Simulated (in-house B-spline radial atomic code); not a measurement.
# Au¹⁰⁺: ionisation energy by several methods

How far do functionals differ on the ionisation energy of Au¹⁰⁺? Each run solves Au¹⁰⁺ and then the next ion ([Xe] 4f14).

Method: non-relativistic, several functionals, spin-polarised, exact exchange averaged over the configuration; spherical all-electron atom at the radial basis limit. Code: in-house B-spline radial atomic code version 1.

### Step 1. The system

| Quantity | Value |
| --- | --- |
| element | gold (Z = 79) |
| charge | +10 |
| electrons | 69 |
| configuration | [Xe] 4f14 5d1 |
| nucleus | point |

Outer shells as boxes (Hund's rule):

[Xe] 4f14 5d1
```
[Xe] core
4f [↑↓][↑↓][↑↓][↑↓][↑↓][↑↓][↑↓]
5d [↑ ][  ][  ][  ][  ]
```

Where spins are not typed, each open shell is filled with up spins first.

### Step 2. B97-1, a global hybrid

Settings, as recorded:

```ini
Z = 79
electrons = 69.0
configuration = [Xe] 4f14 5d1
hamiltonian = nr
method = b97_1
spin_polarised = True
exact_exchange = averaged over the configuration
```

Launch:

```bash
$ python run_scf.py task.json out
```

task.json lists these runs, among others, and the program works through them in turn.

Results of the run (chosen fields of its result record, rounded):

```text
{
  "status": "converged",
  "scf [iteration, energy, orbital gradient]": [
    [1, -17806.2232777, 1.22],
    [2, -17819.4254733, 1.33],
    [3, -17841.6725668, 0.158],
    [4, -17842.0504552, 0.0545],
    [5, -17842.0702061, 0.00779],
    [6, -17842.0709774, 0.00317],
    [7, -17842.0710947, 0.000188],
    [8, -17842.071095, 3.72e-05],
    [9, -17842.071095, 4.13e-07]
  ],
  "energy [hartree]": {"total": -17842.071095, "kinetic": 17837.6601824, "nuclear": -42050.8980403, "coulomb": 6706.99642421, "exact_exchange": -69.6798476207, "xc": -266.149813677},
  "orbitals [hartree, bohr; first row names the columns]": [
    ["name", "occ", "eps", "<r>", "<r^2>", "<1/r>", "r_max", "density_at_nucleus", "spin_orbit_zeta"],
    ["1s up", 1.0, -2696.2816, 0.019165, 0.00049076, 78.447, 0.012719, 154800.0, "-"],
    ["1s down", 1.0, -2696.2816, 0.019165, 0.00049076, 78.447, 0.012719, 154800.0, "-"],
    ["2s up", 1.0, -456.58553, 0.080712, 0.0076336, 18.467, 0.069126, 17128.0, "-"],
    ["2s down", 1.0, -456.5793, 0.080712, 0.0076336, 18.467, 0.069125, 17128.0, "-"],
    ["2p up", 3.0, -439.0736, 0.068222, 0.0056343, 18.497, 0.053627, "-", 35.673],
    ["2p down", 3.0, -439.06832, 0.068221, 0.0056343, 18.497, 0.053627, "-", 35.674],
    ["3s up", 1.0, -112.2725, 0.20365, 0.047239, 7.1576, 0.18888, 3833.8, "-"],
    ["3s down", 1.0, -112.26948, 0.20365, 0.047237, 7.1578, 0.18887, 3833.9, "-"],
    ["3p up", 3.0, -104.01789, 0.19406, 0.043513, 7.1104, 0.17767, "-", 7.7504],
    ["3p down", 3.0, -104.01491, 0.19405, 0.043511, 7.1105, 0.17767, "-", 7.7506],
    ["3d up", 5.0, -88.68187, 0.1695, 0.033536, 7.0401, 0.13958, "-", 1.2468],
    ["3d down", 5.0, -88.677038, 0.1695, 0.033537, 7.04, 0.13959, "-", 1.2467],
    ["4s up", 1.0, -28.967738, 0.44794, 0.22591, 3.1319, 0.42109, 952.22, "-"],
    ["4s down", 1.0, -28.96315, 0.44793, 0.22589, 3.1317, 0.42111, 952.02, "-"],
    ["4p up", 3.0, -25.396553, 0.45199, 0.23171, 3.0443, 0.42035, "-", 1.829],
    ["4p down", 3.0, -25.391389, 0.45197, 0.23167, 3.0441, 0.42038, "-", 1.8286],
    ["4d up", 5.0, -18.840544, 0.45967, 0.2436, 2.8626, 0.41294, "-", 0.25783],
    ["4d down", 5.0, -18.833192, 0.45961, 0.2435, 2.8627, 0.41299, "-", 0.25779],
    ["5s up", 1.0, -9.2722421, 0.97395, 1.0553, 1.3642, 0.91648, 206.97, "-"],
    ["5s down", 1.0, -9.2239721, 0.97325, 1.0542, 1.3663, 0.91521, 207.92, "-"],
    ["5p up", 3.0, -8.0146061, 1.0289, 1.1812, 1.2804, 0.96022, "-", 0.36732],
    ["5p down", 3.0, -7.9612565, 1.0289, 1.1818, 1.2815, 0.95884, "-", 0.36849],
    ["4f up", 7.0, -10.034591, 0.48014, 0.27575, 2.5293, 0.36889, "-", 0.042849],
    ["4f down", 7.0, -10.027096, 0.47961, 0.27499, 2.5309, 0.36888, "-", 0.042902],
    ["5d up", 1.0, -5.9461411, 1.1722, 1.5432, 1.1055, 1.0743, "-", 0.042627]
  ],
  "sum_r [bohr^k]": {"-1": 532.2898, "1": 28.09073, "2": 19.615},
  "density_at_nucleus [bohr^-3]": 353836.2,
  "spin_density_at_nucleus [bohr^-3]": -1.09347,
  "mass_velocity [hartree]": -3308.005,
  "darwin [hartree]": 2338.19,
  "radius_at_0.001 [bohr]": 2.345,
  "radius_enclosing_fraction [bohr]": {"0.5": 0.3285, "0.9": 0.8967, "0.99": 1.536},
  "slater [hartree]": {
    "F0(5p up,5p up)": 0.87245,
    "F2(5p up,5p up)": 0.47744,
    "F0(5p up,5p down)": 0.87247,
    "F2(5p up,5p down)": 0.47716,
    "F0(5p up,5d up)": 0.81287,
    "F2(5p up,5d up)": 0.43459,
    "G1(5p up,5d up)": 0.54523,
    "G3(5p up,5d up)": 0.34591,
    "F0(5p down,5p down)": 0.87248,
    "F2(5p down,5p down)": 0.47688,
    "F0(5p down,5d up)": 0.81285,
    "F2(5p down,5d up)": 0.43427,
    "F0(5d up,5d up)": 0.76613,
    "F2(5d up,5d up)": 0.41416,
    "F4(5d up,5d up)": 0.28347
  },
  "ionisation_energy [hartree]": 6.21231596
}
```

It took 0.51 s on 1 thread, shared host.

The run also solves the next ion with the same method; the record keeps the difference, ionisation_energy. radius_at_0.001 is where the density falls to 0.001 electrons per bohr³.

Radial density 4πr²n(r) and radial functions P(r) = rR(r):

```tsv
r (bohr)	4πr²n	5p down	5d up
0.00162	9.034	0.0028	0.0000
0.00245	18.13	0.0062	0.0001
0.00370	33.95	0.0134	0.0002
0.00558	57.49	0.0283	0.0008
0.00843	84.31	0.0576	0.0025
0.0127	100.9	0.1098	0.0077
0.0192	97.34	0.1908	0.0224
0.0291	95.79	0.2824	0.0604
0.0439	126.7	0.3074	0.1421
0.0663	139.4	0.1368	0.2754
0.100	116.4	-0.2429	0.3852
0.151	133.1	-0.4377	0.2631
0.229	88.88	0.0693	-0.2153
0.345	85.44	0.6531	-0.5739
0.522	62.40	0.0682	-0.1301
0.788	22.07	-1.0215	0.7819
1.19	9.941	-1.0142	1.0514
1.80	0.9743	-0.3170	0.4974
2.72	0.009827	-0.0253	0.0746
4.10	5.395e-06	-0.0003	0.0022
```

Clear maxima of the radial density (full grid of the record): 0.016, 0.054, 0.15, 0.42 bohr.

X-ray form factor of the spherical density:

```tsv
sinθ/λ (1/Å)	f (electrons)
0	69.000
0.1	67.589
0.2	63.745
0.3	58.409
0.4	52.610
0.6	42.150
0.8	34.115
1	27.902
1.4	19.603
1.8	15.434
2.5	11.444
4	5.858
6	3.715
```

### Step 3. LC-ωPBE, a range-separated hybrid

Changes to the settings of step 2:

```diff
@@ -4,3 +4,3 @@
 hamiltonian = nr
-method = b97_1
+method = lc_wpbe
 spin_polarised = True
```

From the record:

```text
{
  "status": "converged",
  "iterations": 9,
  "energy [hartree]": {"total": -17841.2817596, "kinetic": 17837.1106637, "nuclear": -42049.0555484, "coulomb": 6705.55250414, "exact_exchange": -15.1817794644, "xc": -319.707599573},
  "orbitals [hartree, bohr; first row names the columns]": [
    ["name", "occ", "eps", "<r>"],
    ["1s up", 1.0, -2692.1229, 0.019164],
    ["1s down", 1.0, -2692.1229, 0.019164],
    ["2s up", 1.0, -454.87269, 0.080717],
    ["2s down", 1.0, -454.8673, 0.080717],
    ["2p up", 3.0, -437.54109, 0.068212],
    ["2p down", 3.0, -437.53708, 0.068212],
    ["3s up", 1.0, -111.5491, 0.20368],
    ["3s down", 1.0, -111.54714, 0.20368],
    ["3p up", 3.0, -103.38817, 0.19405],
    ["3p down", 3.0, -103.38615, 0.19404],
    ["3d up", 5.0, -88.187589, 0.16946],
    ["3d down", 5.0, -88.184033, 0.16946],
    ["4s up", 1.0, -28.736586, 0.44812],
    ["4s down", 1.0, -28.732951, 0.44812],
    ["4p up", 3.0, -25.21273, 0.45213],
    ["4p down", 3.0, -25.208736, 0.4521],
    ["4d up", 5.0, -18.739209, 0.45977],
    ["4d down", 5.0, -18.734155, 0.45969],
    ["5s up", 1.0, -9.3481032, 0.97456],
    ["5s down", 1.0, -9.3061298, 0.97339],
    ["5p up", 3.0, -8.1177754, 1.029],
    ["5p down", 3.0, -8.0687885, 1.0279],
    ["4f up", 7.0, -10.050614, 0.48078],
    ["4f down", 7.0, -10.043543, 0.48024],
    ["5d up", 1.0, -6.067528, 1.1729]
  ],
  "sum_r [bohr^k]": {"-1": 532.2665, "1": 28.10026, "2": 19.63111},
  "ionisation_energy [hartree]": 6.21297725
}
```

It took 1.4 s on 1 thread, shared host.

### Step 4. TPSSh, a global hybrid

Changes to the settings of step 3:

```diff
@@ -4,3 +4,3 @@
 hamiltonian = nr
-method = lc_wpbe
+method = tpssh
 spin_polarised = True
```

From the record:

```text
{
  "status": "converged",
  "iterations": 7,
  "energy [hartree]": {"total": -17841.5570853, "kinetic": 17837.5743077, "nuclear": -42049.3719052, "coulomb": 6705.57143584, "exact_exchange": -33.1787831135, "xc": -302.152140513},
  "orbitals [hartree, bohr; first row names the columns]": [
    ["name", "occ", "eps", "<r>"],
    ["1s up", 1.0, -2695.548, 0.01916],
    ["1s down", 1.0, -2695.5481, 0.01916],
    ["2s up", 1.0, -455.77629, 0.080697],
    ["2s down", 1.0, -455.77068, 0.080696],
    ["2p up", 3.0, -438.24717, 0.068215],
    ["2p down", 3.0, -438.24278, 0.068214],
    ["3s up", 1.0, -111.87088, 0.20355],
    ["3s down", 1.0, -111.86923, 0.20355],
    ["3p up", 3.0, -103.62277, 0.194],
    ["3p down", 3.0, -103.62085, 0.194],
    ["3d up", 5.0, -88.313669, 0.16949],
    ["3d down", 5.0, -88.309554, 0.1695],
    ["4s up", 1.0, -28.813795, 0.4478],
    ["4s down", 1.0, -28.810018, 0.44781],
    ["4p up", 3.0, -25.241689, 0.45196],
    ["4p down", 3.0, -25.237312, 0.45195],
    ["4d up", 5.0, -18.694908, 0.45976],
    ["4d down", 5.0, -18.688588, 0.4597],
    ["5s up", 1.0, -9.2133192, 0.9743],
    ["5s down", 1.0, -9.1667635, 0.97299],
    ["5p up", 3.0, -7.9733493, 1.0292],
    ["5p down", 3.0, -7.9226605, 1.0283],
    ["4f up", 7.0, -9.9259702, 0.48067],
    ["4f down", 7.0, -9.9181159, 0.48014],
    ["5d up", 1.0, -5.9056454, 1.1728]
  ],
  "sum_r [bohr^k]": {"-1": 532.2705, "1": 28.09808, "2": 19.6235},
  "ionisation_energy [hartree]": 6.20964867
}
```

Run time: 0.61 s. Hardware: 1 thread, shared host.

Meta-GGA runs start from a PBE run whose iterations are not counted.

### Step 5. HSE06, a range-separated hybrid

Changes to the settings of step 4:

```diff
@@ -4,3 +4,3 @@
 hamiltonian = nr
-method = tpssh
+method = hse06
 spin_polarised = True
```

From the record:

```text
{
  "status": "converged",
  "iterations": 9,
  "energy [hartree]": {"total": -17841.5707645, "kinetic": 17837.5865514, "nuclear": -42050.3478589, "coulomb": 6706.52213197, "exact_exchange": -81.9018819674, "xc": -253.429707006},
  "orbitals [hartree, bohr; first row names the columns]": [
    ["name", "occ", "eps", "<r>"],
    ["1s up", 1.0, -2697.2523, 0.019164],
    ["1s down", 1.0, -2697.2523, 0.019164],
    ["2s up", 1.0, -456.91652, 0.080706],
    ["2s down", 1.0, -456.90995, 0.080706],
    ["2p up", 3.0, -439.34915, 0.068222],
    ["2p down", 3.0, -439.34362, 0.068221],
    ["3s up", 1.0, -112.42835, 0.20358],
    ["3s down", 1.0, -112.42576, 0.20357],
    ["3p up", 3.0, -104.14986, 0.194],
    ["3p down", 3.0, -104.14725, 0.194],
    ["3d up", 5.0, -88.775902, 0.1695],
    ["3d down", 5.0, -88.771053, 0.1695],
    ["4s up", 1.0, -29.077041, 0.44763],
    ["4s down", 1.0, -29.071883, 0.44762],
    ["4p up", 3.0, -25.487718, 0.45174],
    ["4p down", 3.0, -25.481908, 0.45172],
    ["4d up", 5.0, -18.899151, 0.45958],
    ["4d down", 5.0, -18.89089, 0.45952],
    ["5s up", 1.0, -9.2824979, 0.97475],
    ["5s down", 1.0, -9.231394, 0.97362],
    ["5p up", 3.0, -8.0155809, 1.0301],
    ["5p down", 3.0, -7.957979, 1.0293],
    ["4f up", 7.0, -10.054993, 0.48008],
    ["4f down", 7.0, -10.047026, 0.47953],
    ["5d up", 1.0, -5.9442013, 1.1748]
  ],
  "sum_r [bohr^k]": {"-1": 532.2829, "1": 28.09521, "2": 19.62704},
  "ionisation_energy [hartree]": 6.21028485
}
```

Run time: 1.3 s. Hardware: 1 thread, shared host.

### Step 6. CAM-B3LYP, a range-separated hybrid

Changes to the settings of step 5:

```diff
@@ -4,3 +4,3 @@
 hamiltonian = nr
-method = hse06
+method = camb3lyp
 spin_polarised = True
```

From the record:

```text
{
  "status": "converged",
  "iterations": 9,
  "energy [hartree]": {"total": -17842.9254023, "kinetic": 17839.1808553, "nuclear": -42051.8696395, "coulomb": 6706.37355262, "exact_exchange": -68.8239285102, "xc": -267.786242161},
  "orbitals [hartree, bohr; first row names the columns]": [
    ["name", "occ", "eps", "<r>"],
    ["1s up", 1.0, -2696.2749, 0.019164],
    ["1s down", 1.0, -2696.2748, 0.019164],
    ["2s up", 1.0, -456.51776, 0.080709],
    ["2s down", 1.0, -456.51157, 0.080709],
    ["2p up", 3.0, -439.05332, 0.068213],
    ["2p down", 3.0, -439.04814, 0.068213],
    ["3s up", 1.0, -112.26528, 0.20363],
    ["3s down", 1.0, -112.26271, 0.20362],
    ["3p up", 3.0, -104.02693, 0.19402],
    ["3p down", 3.0, -104.02436, 0.19402],
    ["3d up", 5.0, -88.696787, 0.16948],
    ["3d down", 5.0, -88.692281, 0.16948],
    ["4s up", 1.0, -29.019883, 0.44789],
    ["4s down", 1.0, -29.014651, 0.44787],
    ["4p up", 3.0, -25.452686, 0.45193],
    ["4p down", 3.0, -25.446877, 0.4519],
    ["4d up", 5.0, -18.898235, 0.45969],
    ["4d down", 5.0, -18.890357, 0.45963],
    ["5s up", 1.0, -9.3420286, 0.97456],
    ["5s down", 1.0, -9.2958232, 0.97345],
    ["5p up", 3.0, -8.0833903, 1.03],
    ["5p down", 3.0, -8.0303707, 1.0291],
    ["4f up", 7.0, -10.09611, 0.4803],
    ["4f down", 7.0, -10.088114, 0.47978],
    ["5d up", 1.0, -6.0187301, 1.1766]
  ],
  "sum_r [bohr^k]": {"-1": 532.3021, "1": 28.10169, "2": 19.64462},
  "ionisation_energy [hartree]": 6.21576998
}
```

It took 1.6 s on 1 thread, shared host.

### Step 7. Results

| method | rung | total energy (hartree) | ΔSCF (eV) | −ε highest (eV) | ΔSCF less tabulated (eV) |
| --- | --- | --- | --- | --- | --- |
| B97-1 | global hybrid | -17842.0711 | 169.05 | 161.80 (5d up) | +0.85 |
| TPSSh | global hybrid | -17841.5571 | 168.97 | 160.70 (5d up) | +0.77 |
| LC-ωPBE | range-separated hybrid | -17841.2818 | 169.06 | 165.11 (5d up) | +0.86 |
| HSE06 | range-separated hybrid | -17841.5708 | 168.99 | 161.75 (5d up) | +0.79 |
| CAM-B3LYP | range-separated hybrid | -17842.9254 | 169.14 | 163.78 (5d up) | +0.94 |

What this shows: The tabulated ionisation energy is 168.2 ± 1.4 eV (semi-empirical; NIST Atomic Spectra Database). TPSSh comes nearest (+0.77 eV) and CAM-B3LYP is farthest (+0.94 eV, 0.56 %). The table's own uncertainty is as large as these misses, so the order means little. All methods miss on the same side by much the same amount, which points to something that they share. These runs lack relativity altogether, which can outweigh the gaps between the methods, so the nearest may be so by luck. These runs leave out relativity, which matters at this nuclear charge. Open shells are averaged (over orientations, and over spins where the run is restricted), while tables refer to the lowest levels.

What each method cost (CPU seconds, one thread, shared host; runs marked * also made radial tables):

| method | CPU time | miss (eV) |
| --- | --- | --- |
| B97-1* | 0.51 s | +0.85 |
| TPSSh | 0.61 s | +0.77 |
| HSE06 | 1.3 s | +0.79 |
| LC-ωPBE* | 1.4 s | +0.86 |
| CAM-B3LYP | 1.6 s | +0.94 |
